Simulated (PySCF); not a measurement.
# GaBrF2 (SMILES [F][Ga]([F])[Br]) at PBE0/def2-TZVPP

What is the vertical ionisation energy of GaBrF2 at PBE0/def2-TZVPP? The job is set up through a Python script.

The calculation is run with PySCF 2.14.0.

## Step 1: The structure to begin with

The species is GaBrF2 (4 atoms), meant as a singlet with charge 0. As SMILES, `[F][Ga]([F])[Br]`. The coordinates come from a PBE0-D4/def2-TZVP relaxation.

Bond lengths: F1–Ga2 1.731 Å, Ga2–F3 1.731 Å, Ga2–Br4 2.237 Å. Angles: F1–Ga2–F3 115.9°, F1–Ga2–Br4 122.0°, F3–Ga2–Br4 122.0°.

## Step 2: A single-point energy at PBE0/def2-TZVPP

run.py

```python
from pyscf import gto, dft

mol = gto.M(
    atom='F -0.791100 -0.453200 1.527800; Ga 0.056900 -0.066300 0.069400; F 1.694200 -0.619800 -0.023200; Br -0.904500 1.079000 -1.594200',
    charge=0,
    basis='def2-tzvpp',
    max_memory=1860,
    verbose=3,
)

mf = dft.RKS(mol, xc='pbe0')
mf.grids.level = 4
mf.conv_tol = 1e-10
mf.kernel()
if not mf.converged:
    mf = mf.newton().run(mf.mo_coeff, mf.mo_occ)

energy = mf.e_tot
print('Final energy', energy)
```

Command:

```sh
$ OMP_NUM_THREADS=1 python run.py
```

The program printed:

```text
converged SCF energy = -4698.18726904604
Final energy -4698.187269046036
```

It took 27 s on 1 thread of Arm Neoverse V2, shared host; peak memory 1.2 GiB.

## Step 3: The doublet cation at the same level

input.py

```python
from pyscf import gto, dft

molecule = gto.M(
    atom='F -0.791100 -0.453200 1.527800; Ga 0.056900 -0.066300 0.069400; F 1.694200 -0.619800 -0.023200; Br -0.904500 1.079000 -1.594200',
    charge=1,
    basis='def2-tzvpp',
    verbose=4,
    spin=1,
    max_memory=1860,
)

mf = dft.UKS(molecule, xc='pbe0')
mf.conv_tol = 1e-10
mf.grids.level = 4
mf.kernel()
if not mf.converged:
    mf = mf.newton().run(mf.mo_coeff, mf.mo_occ)

e_tot = mf.e_tot
print('E(%s) = %.9f' % ('PBE0', e_tot))
```

Command:

```sh
$ OMP_NUM_THREADS=1 python input.py
```

The program printed:

```text
PySCF version 2.14.0

[INPUT] num. atoms = 4
[INPUT] num. electrons = 83
[INPUT] charge = 1
[INPUT] spin (= nelec alpha-beta = 2S) = 1
[INPUT] symmetry False subgroup None
[INPUT] Mole.unit = angstrom
[INPUT] Symbol           X                Y                Z      unit          X                Y                Z       unit  Magmom
[INPUT]  1 F     -0.791100000000  -0.453200000000   1.527800000000 AA   -1.494962337143  -0.856423879653   2.887123573111 Bohr   0.0
[INPUT]  2 Ga     0.056900000000  -0.066300000000   0.069400000000 AA    0.107525416488  -0.125288842059   0.131146993045 Bohr   0.0
[INPUT]  3 F      1.694200000000  -0.619800000000  -0.023200000000 AA    3.201574000238  -1.171252252005  -0.043841646090 Bohr   0.0
[INPUT]  4 Br    -0.904500000000   1.079000000000  -1.594200000000 AA   -1.709257279669   2.039014488406  -3.012601387782 Bohr   0.0

nuclear repulsion = 537.701345478458
number of shells = 54
number of NR pGTOs = 295
number of NR cGTOs = 158
basis = def2-tzvpp
ecp = {}

******** <class 'pyscf.dft.uks.UKS'> ********
method = UKS
initial guess = minao
damping factor = 0
level_shift factor = 0
DIIS = <class 'pyscf.scf.diis.CDIIS'>
diis_start_cycle = 1
diis_space = 8
diis_damp = 0
SCF conv_tol = 1e-10
SCF conv_tol_grad = None
SCF max_cycles = 50
direct_scf = True
direct_scf_tol = 1e-13
number electrons alpha = 42  beta = 41
XC library pyscf.dft.libxc version 7.0.0
    S. Lehtola, C. Steigemann, M. J.T. Oliveira, and M. A.L. Marques.,  SoftwareX 7, 1–5 (2018)
XC functionals = pbe0
radial grids:
    Treutler-Ahlrichs [JCP 102, 346 (1995); DOI:10.1063/1.469408] (M4) radial grids

becke partition: Becke, JCP 88, 2547 (1988); DOI:10.1063/1.454033
pruning grids: <function nwchem_prune>
grids dens level: 4
symmetrized grids: False
atomic radii adjust function: <function treutler_atomic_radii_adjust>
small_rho_cutoff = 0
Set gradient conv threshold to 1e-05
tot grids = 118240
init E= -4696.78391597993
[... the frontier-level lines of each cycle are left out ...]


cycle= 1 E= -4697.50200628573  delta_E= -0.718  |g|= 0.89  |ddm|= 1.53


cycle= 2 E= -4695.73316555337  delta_E= 1.77  |g|= 2.33  |ddm|= 1.87
cycle= 3 E= -4697.70336615868  delta_E= -1.97  |g|= 0.364  |ddm|= 1.52
cycle= 4 E= -4697.7458877962  delta_E= -0.0425  |g|= 0.0823  |ddm|= 0.228
cycle= 5 E= -4697.74723206968  delta_E= -0.00134  |g|= 0.0254  |ddm|= 0.0644
cycle= 6 E= -4697.74744973993  delta_E= -0.000218  |g|= 0.00604  |ddm|= 0.0171
cycle= 7 E= -4697.74746611293  delta_E= -1.64e-05  |g|= 0.00157  |ddm|= 0.00623
cycle= 8 E= -4697.74746774092  delta_E= -1.63e-06  |g|= 0.000589  |ddm|= 0.00188
cycle= 9 E= -4697.74746802488  delta_E= -2.84e-07  |g|= 0.000192  |ddm|= 0.000817
cycle= 10 E= -4697.74746805448  delta_E= -2.96e-08  |g|= 0.000198  |ddm|= 0.000391
cycle= 11 E= -4697.74746807025  delta_E= -1.58e-08  |g|= 5.73e-05  |ddm|= 0.000162
cycle= 12 E= -4697.74746807247  delta_E= -2.22e-09  |g|= 3.07e-05  |ddm|= 8.59e-05
cycle= 13 E= -4697.74746807328  delta_E= -8.1e-10  |g|= 5.46e-06  |ddm|= 6.16e-05
cycle= 14 E= -4697.74746807332  delta_E= -3.73e-11  |g|= 3.58e-06  |ddm|= 1.23e-05
Extra cycle  E= -4697.74746807332  delta_E= 1.82e-12  |g|= 4.39e-06  |ddm|= 4.03e-06
converged SCF energy = -4697.74746807332  <S^2> = 0.75363956  2S+1 = 2.0036363
E(PBE0) = -4697.747468073
```

Wall time 59 s (1 thread of Arm Neoverse V2, shared host); peak memory 1.2 GiB.

## Step 4: Results

Level: PBE0/def2-TZVPP.

```
                                          quantity           value
                      singlet GaBrF2: total energy  -4698.18727 Eh
                     singlet GaBrF2: dipole moment          1.39 D
                       singlet GaBrF2: HOMO energy        -9.42 eV
                       singlet GaBrF2: LUMO energy        -2.21 eV
                     singlet GaBrF2: HOMO–LUMO gap         7.22 eV
                      doublet cation: total energy  -4697.74747 Eh
doublet cation: HOMO energy (highest over α and β)       -16.62 eV
 doublet cation: LUMO energy (lowest over α and β)       -14.46 eV
                              doublet cation: ⟨S²⟩           0.754
vertical ionisation energy (to the doublet cation)       11.968 eV
```

**Reading.** The vertical ionisation energy comes to 11.97 eV (276 kcal/mol). The negative HOMO energy of the first species, 9.42 eV, lies 2.54 eV below that difference. Mulliken charges (singlet GaBrF2) run from -0.34 on F1 to +0.86 on Ga2. Mulliken charges (doublet cation) run from -0.23 on F1 to +0.94 on Ga2; they depend strongly on the basis.
